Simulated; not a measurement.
# HgSb: a trial structure relaxed, part 4 of 4

Aim: relax a trial structure of HgSb and see where it ends.

DFT PBE, scalar-relativistic, plane waves, PAW.

### Step 5. Relaxation repeated from the relaxed cell

File input.yaml:

```yaml
crystal:
  lattice:
    - [4.2818396102, 0.0, 0.0]
    - [0.0, 4.2818396102, 0.0]
    - [0.0, 0.0, 32.3231277462]
  atoms:
    - { symbol: Hg, position: [0.0, 0.0, 0.2784384008] }
    - { symbol: Hg, position: [0.5, 0.5, 0.2784384008] }
    - { symbol: Sb, position: [0.0, 0.5, 0.2146865923] }
    - { symbol: Sb, position: [0.5, 0.0, 0.3421902093] }
  periodic: [true, true, false]
basis:
  ecutwfc: 420
kpoints:
  mp_grid: { grid: [12, 12, 1] }
hamiltonian:
  xc: pbe
scf:
  occupations: { method: gaussian, width: 0.1 }
output:
  forces: true
  stress: true
  eigenvalues: true
  write_density: true
  write_potential: true
  elf: true
  volumetric_format: npy
relax:
  adjacent_minimum: "off"
  f_tol: 0.01
  max_steps: 80
  cell: { stress_2d_tol: 0.02 }
```

On the command line:

```sh
$ dft run input.yaml --threads 1 --pin off --max-ram 2048MiB --backend cpu --events-out ev --progress --plain --runs-dir out
```

The log of the run (excerpt; [...] marks lines left out):

```text
Warning: RAYON_NUM_THREADS=1 ignored (pool sized by the plan → 1); use --threads N
[...]
Pseudopotentials: kind: paw
Pseudopotential: Hg, paw, valence charge 20, recommended cutoff 420 eV (normal), Hg.paw
Pseudopotential: Sb, paw, valence charge 15, recommended cutoff 420 eV (normal), Sb.paw
Functional definition: PBE
[...]
Crystal: 4 atoms, lattice volume = 592.617 Å³
Basis set: ecut = 420 eV, 11549 PW (Γ), exchange–correlation on 60×60×450 points (8 copies of the dense FFT grid, shifted against one another)
[...]
WARN: The output density's exchange-correlation potential varies sharply where the density is thin. Do not read a vacuum level from v_tot or v_xc, or from such a field of the output density. On a cell that repeats whose density bears no net charge and no dipole along the vacuum's axis use [...]
  ° read free of the cell's end (the report's vacuum.weakly_bound_levels)
--- Relaxed structure (1 steps of the walk, 1 accepted, 1 SCFs on fresh bases) ---
  F+E_penalty+E_count = -40594.34517805 eV   max|allowed force component| = 1.351e-3 eV/Å   (the final SCF, on the basis selected at the relaxed cell)
  cell:  # Å, volume = 592.6171 Å³
    - [4.2818396102, 0.0, 0.0]
    - [0.0, 4.2818396102, 0.0]
    - [0.0, 0.0, 32.3231277462]
  atoms:
    - { symbol: Hg, position: [0.0, 0.0, 0.27843840080000004] }
    - { symbol: Hg, position: [0.5, 0.5, 0.27843840080000004] }
    - { symbol: Sb, position: [0.0, 0.5, 0.21468659230000006] }
    - { symbol: Sb, position: [0.5, 0.0, 0.3421902093000001] }
```

It took 2.3 min on 1 thread of Intel Xeon at 2.60GHz (Ice Lake), shared host; peak memory 1 GiB.

Relaxation path:

| step | energy from step 1 (eV/cell) | largest force component (eV/Å) | area (Å²) |
| --- | --- | --- | --- |
| 1 | 0.0000 | 0.0014 | 18.334 |
| 2 | 0.0000 | 0.0014 | 18.334 |

Step 1 is the start. The plane-wave basis is chosen anew at step 2, where the geometry repeats and the energy can jump.

|  | before | after |
| --- | --- | --- |
| a (Å) | 4.282 | 4.282 |
| b (Å) | 4.282 | 4.282 |
| γ (°) | 90.0 | 90.0 |
| area (Å²/atom) | 4.58 | 4.58 |
| thickness between outermost nuclei (Å) | 4.12 | 4.12 |
| shortest distance (Å) | 2.972 | 2.972 |
| layer group | p4/nmm (No. 64) | p4/nmm (No. 64) |

Density in a lattice plane of the grid's cell (edges 4.28 and 32.32 Å, at 0.000 of the third edge), which holds Hg and Sb.

Ten even steps from '0' (0.00 e/Å³) to '9' (15.42 e/Å³):
```
000000
000000
000000
000000
000000
000000
000000
000000
000000
000000
000000
000000
000900
200000
000000
000000
000000
000000
000000
000000
```
Columns run along the first of these edges and rows up along the second, over one cell in 6 and 20 even steps from the bottom left corner. Atoms in the plane (fractional): Hg at (0.00, 0.28), Sb at (0.50, 0.34).

ELF in the same plane.

Ten even steps from ' ' (0.00) to '@' (0.77):
```
            
            
            
            
            
            
            
            
            
            
            
  ::%%@@%%::
..**--  --**
**==========
==--..  ..--
..          
            
            
            
            
```
Columns run along the first of these edges and rows up along the second, over one cell in 6 and 20 even steps from the bottom left corner. Atoms in the plane (fractional): Hg at (0.00, 0.28), Sb at (0.50, 0.34).

Both are smooth fields of the valence electrons: close to the nuclei they are not physical.

Outside the cores ELF peaks at 0.82 beside Sb, off the lines to its neighbours, 1.6 Å from Sb.

### Step 6. The same system, input altered

Changes to input.yaml since step 5:

```diff
@@ -13,2 +13,3 @@
   ecutwfc: 420
+  xc_grid: 4
 kpoints:
@@ -18,15 +19,7 @@
 scf:
-  occupations: { method: gaussian, width: 0.1 }
+  occupations: { method: tetrahedron_uncorrected }
+  convergence: { dr2_threshold: 0.0001 }
 output:
   forces: true
+  eigenvalues: true
   stress: true
-  eigenvalues: true
-  write_density: true
-  write_potential: true
-  elf: true
-  volumetric_format: npy
-relax:
-  adjacent_minimum: "off"
-  f_tol: 0.01
-  max_steps: 80
-  cell: { stress_2d_tol: 0.02 }
```

On the command line:

```sh
$ dft run input.yaml --threads 1 --pin off --max-ram 2048MiB --backend cpu --events-out ev --progress --plain --runs-dir out
```

The log of the run (excerpt; [...] marks lines left out):

```text
Warning: scf.convergence.dr2_threshold = 1e-4 eV is looser than this run's default, which is 1e-7 eV or tighter. The error in the forces grows as the threshold's square root, so leave the key out unless less accurate forces are enough
Warning: output.stress: scf.convergence.dr2_threshold = 1e-4 eV is looser than the 4e-10 eV advised for a printed stress (1e-10 eV for each atom of the cell: 4). What an SCF threshold leaves in a stress goes as its square root, and in the free energy as the threshold itself, and one [...]
Warning: RAYON_NUM_THREADS=1 ignored (pool sized by the plan → 1); use --threads N
[...]
Pseudopotentials: kind: paw
[...]
SCF converged after 6 iterations
Free energy (F): -40594.286335 eV
[...]
E sigma→0 (E₀):  -40594.286335 eV
Entropy (-TS):   -0.000136 eV (-0.034 meV/atom)
Fermi energy:    -4.735175 eV
[...]
--- Forces (eV/Å), atoms counted from 1 ---
  atom   1  Hg     0.00000000     0.00000000     0.00000000
  atom   2  Hg    -0.00000000     0.00000000    -0.00000000
  atom   3  Sb    -0.00000000     0.00000000    -0.01892704
  atom   4  Sb     0.00000000     0.00000000     0.01892704
[...]
--- 2D stress c σ (N/m, compression-positive) ---
        0.048060       0.000000       0.000000
        0.000000       0.048060       0.000000
        0.000000       0.000000       0.000000
  P = ½ c Tr σ = 0.0481 N/m
--- Band table (eV; the first three rows and the last of 28) ---
[...]
  ° read free of the cell's end (the report's vacuum.weakly_bound_levels)
```

It took 40 s on 1 thread of Intel Xeon at 2.60GHz (Ice Lake), shared host; peak memory 1.4 GiB.

### Step 7. Checking the result

The run converged and reported no error, with warnings (band table not solved further, force scf threshold loose, stress scf threshold loose). Its log warns: «scf.convergence.dr2_threshold = 1e-4 eV is looser than this run's default, which is 1e-7 eV or tighter. The error in the forces grows as the threshold's square root ...»

Look at the input: scf.convergence.dr2_threshold is 0.0001. With so loose a criterion, "converged" says little: forces and stress carry the leftover error to first order.

The way back: delete scf.convergence.dr2_threshold (the default then holds).

| run | ending | energy change | gap (eV) | force (eV/Å) | cycles | time |
| --- | --- | --- | --- | --- | --- | --- |
| step 5 | converged | 0 | 0.00 | 0.00 | - | 2.3 min |
| altered | converged | +14.0 meV/atom (σ→0) | 0.00 | 0.02 | 6 | 40 s |

Changing the numerical grids, smearing and convergence setting moves the energy by +14.0 meV/atom (σ→0 values).

### Step 8. Results

The summary covers parts 1 to 4. Changes of volume or cell count from the first structure of part 1.

```
                              quantity                                value
symmetry at the end (tolerance 0.05 Å)          layer group p4/nmm (No. 64)
                          relaxed cell  a = 4.282 Å, b = 4.282 Å, γ = 90.0°
                                  area                         4.58 Å²/atom
    thickness between outermost nuclei                               4.12 Å
              energy over the elements                        +0.38 eV/atom
                       gap on the mesh                         none (metal)
```

In words: The layer group p4/nmm (No. 64) is kept, and the area per atom grows by 0.7 % from the first guess. With a positive formation energy it can't be a ground state. No finished test with a distortion of lower symmetry is shown, so the end may be a saddle point. The runs treat Hg, Sb without spin-orbit coupling.
